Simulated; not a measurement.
# Li2HfN2: a test of stability by relaxation, part 3 of 3

Aim: for Li2HfN2, break the symmetry and see whether a relaxation comes back.

DFT LDA, scalar-relativistic, plane waves, PAW.

## (6) Breaking the symmetry

Cell sheared at random, sigma 0.01, atoms nudged by 0.01 Å. Displacements in the unstrained cell, with the mean shift removed:

| atom | ux (Å) | uy (Å) | uz (Å) |
| --- | --- | --- | --- |
| Li1 | 0.003 | 0.005 | 0.001 |
| Li2 | 0.014 | 0.007 | 0.007 |
| Hf3 | 0.015 | -0.009 | 0.001 |
| N4 | -0.019 | 0.000 | -0.001 |
| N5 | -0.013 | -0.003 | -0.008 |

Strain (xx, yy, zz, yz, xz, xy; engineering shear): (0.0040, 0.0052, -0.0092, 0.0136, 0.0095, -0.0221).

## (7) The disturbed cell, one point

input.yaml reads:

```yaml
crystal:
  lattice:
    - [3.2113695921, -0.035305133, 0.0152224753]
    - [-1.6362599381, 2.8022633628, 0.0112284943]
    - [0.0253889585, 0.0362830423, 5.2859559082]
  atoms:
    - { symbol: Li, position: [0.6683725419, 0.3350806519, 0.3836986713] }
    - { symbol: Li, position: [0.3389441818, 0.6690347864, 0.6177947408] }
    - { symbol: Hf, position: [0.0032536039, -0.0030773026, 0.0001794243] }
    - { symbol: "N", position: [0.6608812634, 0.3334633823, 0.7763224711] }
    - { symbol: "N", position: [0.328548409, 0.6654984821, 0.2220046925] }
basis:
  ecutwfc: 420
kpoints:
  mp_grid: { grid: [12, 12, 4] }
hamiltonian:
  xc: lda
scf:
  occupations: { method: gaussian, width: 0.05 }
output:
  forces: true
  stress: true
  eigenvalues: true
```

Started as:

```sh
$ dft run input.yaml --threads 1 --pin off --max-ram 2560MiB --backend cpu --events-out ev --progress --plain --runs-dir out
```

Standard output, shortened:

```text
Warning: RAYON_NUM_THREADS=1 ignored (pool sized by the plan → 1); use --threads N
[...]
Pseudopotentials: kind: paw
Pseudopotential: Li, paw, valence charge 3, recommended cutoff 420 eV (normal), Li.paw
Pseudopotential: Hf, paw, valence charge 26, recommended cutoff 420 eV (normal), Hf.paw
Pseudopotential: N, paw, valence charge 5, recommended cutoff 420 eV (normal), N.paw
Functional definition: SPW92
[...]
Crystal: 5 atoms, lattice volume = 47.260 Å³
[...]
  atom   2  Li    -0.08984467    -0.01658201    -0.09184678
  atom   3  Hf    -0.13433728     0.02412252    -0.00260434
  atom   4  N      0.31865059     0.13923615    -0.09267010
  atom   5  N     -0.03266764    -0.08907595     0.14101565
[...]
--- Stress (GPa, compression-positive) ---
       -0.811766       3.694174      -1.619292
        3.694174      -1.096230      -2.335327
       -1.619292      -2.335327       2.531436
  P = ⅓ Tr σ = 0.2078 GPa (2.078 kbar)
--- Band table (eV; the first three rows and the last of 292) ---
[... band rows left out ...]
[...]
```

It took 31 s on 1 thread of Arm Neoverse V1, shared host; peak memory 0.56 GiB.

## (8) Relaxing from there

Changes to input.yaml since step 7:

```diff
@@ -23 +23,5 @@
   eigenvalues: true
+relax:
+  adjacent_minimum: "off"
+  f_tol: 0.01
+  max_steps: 80
```

Started as:

```sh
$ dft run input.yaml --threads 1 --pin off --max-ram 2560MiB --backend cpu --events-out ev --progress --plain --runs-dir out
```

Standard output, shortened:

```text
Warning: output.stress: scf.convergence.dr2_threshold = 1e-7 eV (the SCF's general default) is looser than the 5e-10 eV advised for a printed stress (1e-10 eV for each atom of the cell: 5). What an SCF threshold leaves in a stress goes as its square root, and in the free energy as the [...]
Warning: RAYON_NUM_THREADS=1 ignored (pool sized by the plan → 1); use --threads N
[...]
[... 3 set-up lines as earlier in the session ...]
[...]
[... band rows left out ...]
[...]
--- Relaxed structure (5 steps of the walk, 5 accepted, 0 SCFs on fresh bases) ---
  F+E_penalty+E_count = -16634.60364679 eV   max|allowed force component| = 1.612e-3 eV/Å
  atoms:
    - { symbol: Li, position: [0.6628438898747648, 0.3310216891558748, 0.3846420581655848] }
    - { symbol: Li, position: [0.337159648100601, 0.6689830586284718, 0.6153651017582532] }
    - { symbol: Hf, position: [1.4174301611842427e-5, -5.8650339963786054e-5, 1.1283166666605304e-6] }
    - { symbol: N, position: [0.6720444652974245, 0.3372642246783148, 0.7761503877012467] }
    - { symbol: N, position: [0.32793782242559755, 0.6627896779773024, 0.22384132405824853] }
```

Run time: 2.9 min. Hardware: 1 thread of Arm Neoverse V1, shared host; peak memory 0.61 GiB.

Relaxation path:

| step | E - E(step 1) (eV/cell) | largest force component (eV/Å) |
| --- | --- | --- |
| 1 | 0.0000 | 0.3187 |
| 2 | -0.0060 | 0.1602 |
| 3 | -0.0083 | 0.0732 |
| 4 | -0.0091 | 0.0016 |
| 5 | -0.0091 | 0.0016 |

Step 1 is the start.

## (9) Outcome

What follows sums up all 3 parts. Changes of volume or cell count from the first structure of part 1.

| quantity | value |
| --- | --- |
| cost of the disturbance (test of stability by relaxation, step 3) | 81.0 meV/atom |
| end of the relaxation, from the reference (test of stability by relaxation, step 3) | +0.0 meV/atom |
| final space group (test of stability by relaxation, step 3) | P-3m1 (tolerance 0.05 Å; reference P-3m1) |
| volume change (test of stability by relaxation, step 3) | -0.05 % |
| cost of the disturbance (test of stability by relaxation, step 6) | 5.8 meV/atom |
| end of the relaxation, from the reference (test of stability by relaxation, step 6) | +4.0 meV/atom |
| final space group (test of stability by relaxation, step 6) | C2/m (tolerance 0.05 Å; reference P-3m1) |

In words: Test of stability by relaxation, step 3: the relaxation returns to the undisturbed structure, within 1.5 meV/atom: a sign of a true local minimum against this disturbance. Test of stability by relaxation, step 6: it ends 4.0 meV/atom above the reference, since the strained cell was held fixed. Spin-orbit coupling is left out, which matters for the bands of Hf.
